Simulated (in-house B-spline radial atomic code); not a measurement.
# Ac⁴¹⁺: ionisation energy by several methods

Wanted: one ionisation energy, Ac⁴¹⁺ to configuration [Kr] 4d10 4f1, up the ladder of functionals.

The numbers are computed with in-house B-spline radial atomic code version 1 (scalar-relativistic (X2C), several functionals, spin-polarised; spherical all-electron atom at the radial basis limit), except any that are marked as measured or tabulated.

### Step 1. Starting point

| Property | Result |
| --- | --- |
| element | actinium (Z = 89) |
| charge | +41 |
| electrons | 48 |
| configuration | [Kr] 4d10 4f2 |
| nucleus | Fermi, rms radius 5.670 fm |

Outer shells as boxes (Hund's rule):

[Kr] 4d10 4f2
```
[Kr] core
4d [↑↓][↑↓][↑↓][↑↓][↑↓]
4f [↑ ][↑ ][  ][  ][  ][  ][  ]
```

Where spins are not typed, each open shell is filled with up spins first.

### Step 2. exchange-only LDA

The run's settings:

```ini
Z = 89
electrons = 48.0
configuration = [Kr] 4d10 4f2
hamiltonian = x2c
method = lda,
spin_polarised = True
nucleus = fermi
rms_radius = 5.669742287528599
mass_number = 227
atomic_mass = 227.027750594
speed_of_light = 137.035999084
```

Main fields of the result record, rounded:

```text
{
  "status": "converged",
  "scf [iteration, energy, orbital gradient]": [
    [1, -24575.7130351, 6.99],
    [2, -24671.7622505, 1.41],
    [3, -24678.7860335, 0.496],
    [4, -24679.7260618, 0.177],
    [5, -24679.8537332, 0.0507],
    [6, -24679.8653843, 0.00101],
    [7, -24679.8653874, 1.6e-05],
    [8, -24679.8653874, 3.57e-07]
  ],
  "energy [hartree]": {"total": -24679.8653874, "kinetic": 29920.2230241, "nuclear": -60235.043338, "coulomb": 5999.56480609, "xc": -364.60987954},
  "orbitals [hartree, bohr; first row names the columns]": [
    ["name", "occ", "eps", "<r>", "<r^2>", "<1/r>", "r_max"],
    ["1s up", 1.0, -3975.376, 0.013423, 0.00025883, 132.24, 0.0075648],
    ["1s down", 1.0, -3975.3763, 0.013423, 0.00025883, 132.24, 0.0075648],
    ["2s up", 1.0, -785.32387, 0.059268, 0.0042333, 31.493, 0.050632],
    ["2s down", 1.0, -785.31616, 0.059267, 0.0042331, 31.493, 0.050631],
    ["2p up", 3.0, -674.53063, 0.054844, 0.0037018, 23.69, 0.042212],
    ["2p down", 3.0, -674.52418, 0.054842, 0.0037016, 23.691, 0.042211],
    ["3s up", 1.0, -242.75911, 0.15403, 0.027284, 11.228, 0.14359],
    ["3s down", 1.0, -242.62792, 0.15398, 0.027267, 11.234, 0.14356],
    ["3p up", 3.0, -211.46182, 0.15668, 0.028564, 9.1886, 0.14467],
    ["3p down", 3.0, -211.32705, 0.15661, 0.028543, 9.193, 0.14463],
    ["3d up", 5.0, -181.16896, 0.14306, 0.023877, 8.3562, 0.11828],
    ["3d down", 5.0, -181.06223, 0.14298, 0.023851, 8.3601, 0.11823],
    ["4s up", 1.0, -101.6391, 0.32023, 0.11567, 5.0332, 0.31172],
    ["4s down", 1.0, -101.46277, 0.32039, 0.11578, 5.0287, 0.31178],
    ["4p up", 3.0, -90.551698, 0.33604, 0.12807, 4.3069, 0.32669],
    ["4p down", 3.0, -90.386075, 0.33625, 0.12822, 4.3027, 0.32678],
    ["4d up", 5.0, -78.800225, 0.33917, 0.13177, 3.9241, 0.32471],
    ["4d down", 5.0, -78.635865, 0.33945, 0.13198, 3.9197, 0.32483],
    ["4f up", 2.0, -67.637587, 0.31653, 0.1139, 3.6499, 0.27047]
  ],
  "sum_r [bohr^k]": {"-1": 713.2103, "1": 9.83616, "2": 3.042608},
  "ionisation_energy [hartree]": 68.9311677
}
```

Run time: 0.16 s. Hardware: 1 thread, shared host.

The run also solves the next ion with the same method; the record keeps the difference, ionisation_energy.

### Step 3. LDA (PW92)

Changes to the settings of step 2:

```diff
@@ -4,3 +4,3 @@
 hamiltonian = x2c
-method = lda,
+method = lda,pw
 spin_polarised = True
```

Result record:

```text
{
  "status": "converged",
  "scf [iteration, energy, orbital gradient]": [
    [1, -24581.5674807, 6.99],
    [2, -24677.7821344, 1.41],
    [3, -24684.8035061, 0.496],
    [4, -24685.7438735, 0.177],
    [5, -24685.8717554, 0.0507],
    [6, -24685.8833941, 0.00102],
    [7, -24685.8833972, 1.57e-05],
    [8, -24685.8833972, 3.5e-07]
  ],
  "energy [hartree]": {"total": -24685.8833972, "kinetic": 29921.7928303, "nuclear": -60237.0858592, "coulomb": 6000.0596249, "xc": -370.64999316},
  "orbitals [hartree, bohr; first row names the columns]": [
    ["name", "occ", "eps", "<r>"],
    ["1s up", 1.0, -3975.5445, 0.013423],
    ["1s down", 1.0, -3975.5448, 0.013423],
    ["2s up", 1.0, -785.4669, 0.059267],
    ["2s down", 1.0, -785.45933, 0.059266],
    ["2p up", 3.0, -674.67407, 0.054843],
    ["2p down", 3.0, -674.66773, 0.054842],
    ["3s up", 1.0, -242.88376, 0.15402],
    ["3s down", 1.0, -242.75752, 0.15398],
    ["3p up", 3.0, -211.58594, 0.15667],
    ["3p down", 3.0, -211.45635, 0.15661],
    ["3d up", 5.0, -181.29472, 0.14305],
    ["3d down", 5.0, -181.19194, 0.14298],
    ["4s up", 1.0, -101.74733, 0.3202],
    ["4s down", 1.0, -101.58056, 0.32036],
    ["4p up", 3.0, -90.65866, 0.33599],
    ["4p down", 3.0, -90.502355, 0.3362],
    ["4d up", 5.0, -78.906462, 0.3391],
    ["4d down", 5.0, -78.751427, 0.33938],
    ["4f up", 2.0, -67.74437, 0.31646]
  ],
  "sum_r [bohr^k]": {"-1": 713.2337, "1": 9.834882, "2": 3.041637},
  "ionisation_energy [hartree]": 69.0392098
}
```

Wall time 0.16 s (1 thread, shared host).

### Step 4. AM05

Changes to the settings of step 3:

```diff
@@ -4,3 +4,3 @@
 hamiltonian = x2c
-method = lda,pw
+method = am05
 spin_polarised = True
```

Result record:

```text
{
  "status": "converged",
  "scf [iteration, energy, orbital gradient]": [
    [1, -24583.1310347, 7.02],
    [2, -24679.4867708, 1.41],
    [3, -24686.4125895, 0.5],
    [4, -24687.3446382, 0.179],
    [5, -24687.4725952, 0.0504],
    [6, -24687.4839985, 0.00105],
    [7, -24687.4840017, 1.49e-05],
    [8, -24687.4840017, 3.64e-07]
  ],
  "energy [hartree]": {"total": -24687.4840017, "kinetic": 29927.0642936, "nuclear": -60242.5314058, "coulomb": 6000.25693151, "xc": -372.273821055},
  "orbitals [hartree, bohr; first row names the columns]": [
    ["name", "occ", "eps", "<r>"],
    ["1s up", 1.0, -3975.783, 0.013421],
    ["1s down", 1.0, -3975.7834, 0.013421],
    ["2s up", 1.0, -785.52543, 0.059261],
    ["2s down", 1.0, -785.51831, 0.05926],
    ["2p up", 3.0, -674.61759, 0.054846],
    ["2p down", 3.0, -674.61167, 0.054845],
    ["3s up", 1.0, -242.8954, 0.154],
    ["3s down", 1.0, -242.76796, 0.15395],
    ["3p up", 3.0, -211.56568, 0.15666],
    ["3p down", 3.0, -211.43408, 0.1566],
    ["3d up", 5.0, -181.27966, 0.14305],
    ["3d down", 5.0, -181.17643, 0.14297],
    ["4s up", 1.0, -101.7622, 0.32017],
    ["4s down", 1.0, -101.59471, 0.32034],
    ["4p up", 3.0, -90.663714, 0.33595],
    ["4p down", 3.0, -90.507245, 0.33616],
    ["4d up", 5.0, -78.907014, 0.33904],
    ["4d down", 5.0, -78.750377, 0.33933],
    ["4f up", 2.0, -67.736618, 0.31643]
  ],
  "sum_r [bohr^k]": {"-1": 713.3172, "1": 9.833816, "2": 3.040549},
  "ionisation_energy [hartree]": 69.0306525
}
```

Wall time 0.18 s (1 thread, shared host).

### Step 5. BLYP

Changes to the settings of step 4:

```diff
@@ -4,3 +4,3 @@
 hamiltonian = x2c
-method = am05
+method = b88,lyp
 spin_polarised = True
```

Result record:

```text
{
  "status": "converged",
  "scf [iteration, energy, orbital gradient]": [
    [1, -24598.4322658, 7.05],
    [2, -24695.0826473, 1.4],
    [3, -24701.9452451, 0.496],
    [4, -24702.8709578, 0.177],
    [5, -24702.998241, 0.05],
    [6, -24703.0095555, 0.000909],
    [7, -24703.0095583, 1.77e-05],
    [8, -24703.0095583, 4.64e-07]
  ],
  "energy [hartree]": {"total": -24703.0095583, "kinetic": 29958.9223462, "nuclear": -60275.3795404, "coulomb": 6001.38711905, "xc": -387.939483242},
  "orbitals [hartree, bohr; first row names the columns]": [
    ["name", "occ", "eps", "<r>"],
    ["1s up", 1.0, -3979.4224, 0.01341],
    ["1s down", 1.0, -3979.4227, 0.01341],
    ["2s up", 1.0, -786.11546, 0.059223],
    ["2s down", 1.0, -786.11075, 0.059222],
    ["2p up", 3.0, -674.87432, 0.054827],
    ["2p down", 3.0, -674.87033, 0.054826],
    ["3s up", 1.0, -243.04172, 0.1539],
    ["3s down", 1.0, -242.91532, 0.15384],
    ["3p up", 3.0, -211.62012, 0.15659],
    ["3p down", 3.0, -211.48939, 0.15652],
    ["3d up", 5.0, -181.2903, 0.14301],
    ["3d down", 5.0, -181.18908, 0.14293],
    ["4s up", 1.0, -101.81387, 0.32006],
    ["4s down", 1.0, -101.64149, 0.32024],
    ["4p up", 3.0, -90.68884, 0.3359],
    ["4p down", 3.0, -90.52806, 0.33611],
    ["4d up", 5.0, -78.908816, 0.33912],
    ["4d down", 5.0, -78.748112, 0.33942],
    ["4f up", 2.0, -67.718698, 0.31662]
  ],
  "sum_r [bohr^k]": {"-1": 713.7625, "1": 9.833295, "2": 3.040735},
  "ionisation_energy [hartree]": 69.0120819
}
```

Run time: 0.17 s. Hardware: 1 thread, shared host.

### Step 6. All methods side by side

| method | rung | total energy (hartree) | ΔSCF (eV) | −ε highest (eV) | ΔSCF less tabulated (eV) |
| --- | --- | --- | --- | --- | --- |
| exchange-only LDA | LDA | -24679.8654 | 1875.71 | 1840.51 (4f up) | -24.29 |
| LDA (PW92) | LDA | -24685.8834 | 1878.65 | 1843.42 (4f up) | -21.35 |
| AM05 | GGA | -24687.4840 | 1878.42 | 1843.21 (4f up) | -21.58 |
| BLYP | GGA | -24703.0096 | 1877.91 | 1842.72 (4f up) | -22.09 |

What this shows: The tabulated ionisation energy is 1900 ± 100 eV (tabulated theoretical; NIST Atomic Spectra Database). LDA (PW92) comes nearest (-21.35 eV) and exchange-only LDA is farthest (-24.29 eV, 1.3 %). The table's own uncertainty is as large as these misses, so the order means little. Spin-orbit coupling is left out. Open shells are averaged spherically here, while tables refer to the lowest levels.

Members of this set that are not shown: 3 used exact exchange with fractional occupations of an open shell, which is unsound here.

What each method cost (CPU seconds, one thread, shared host; runs marked * also made radial tables):

| method | CPU time | miss (eV) |
| --- | --- | --- |
| exchange-only LDA | 0.16 s | -24.29 |
| LDA (PW92) | 0.16 s | -21.35 |
| BLYP | 0.17 s | -22.09 |
| AM05 | 0.18 s | -21.58 |
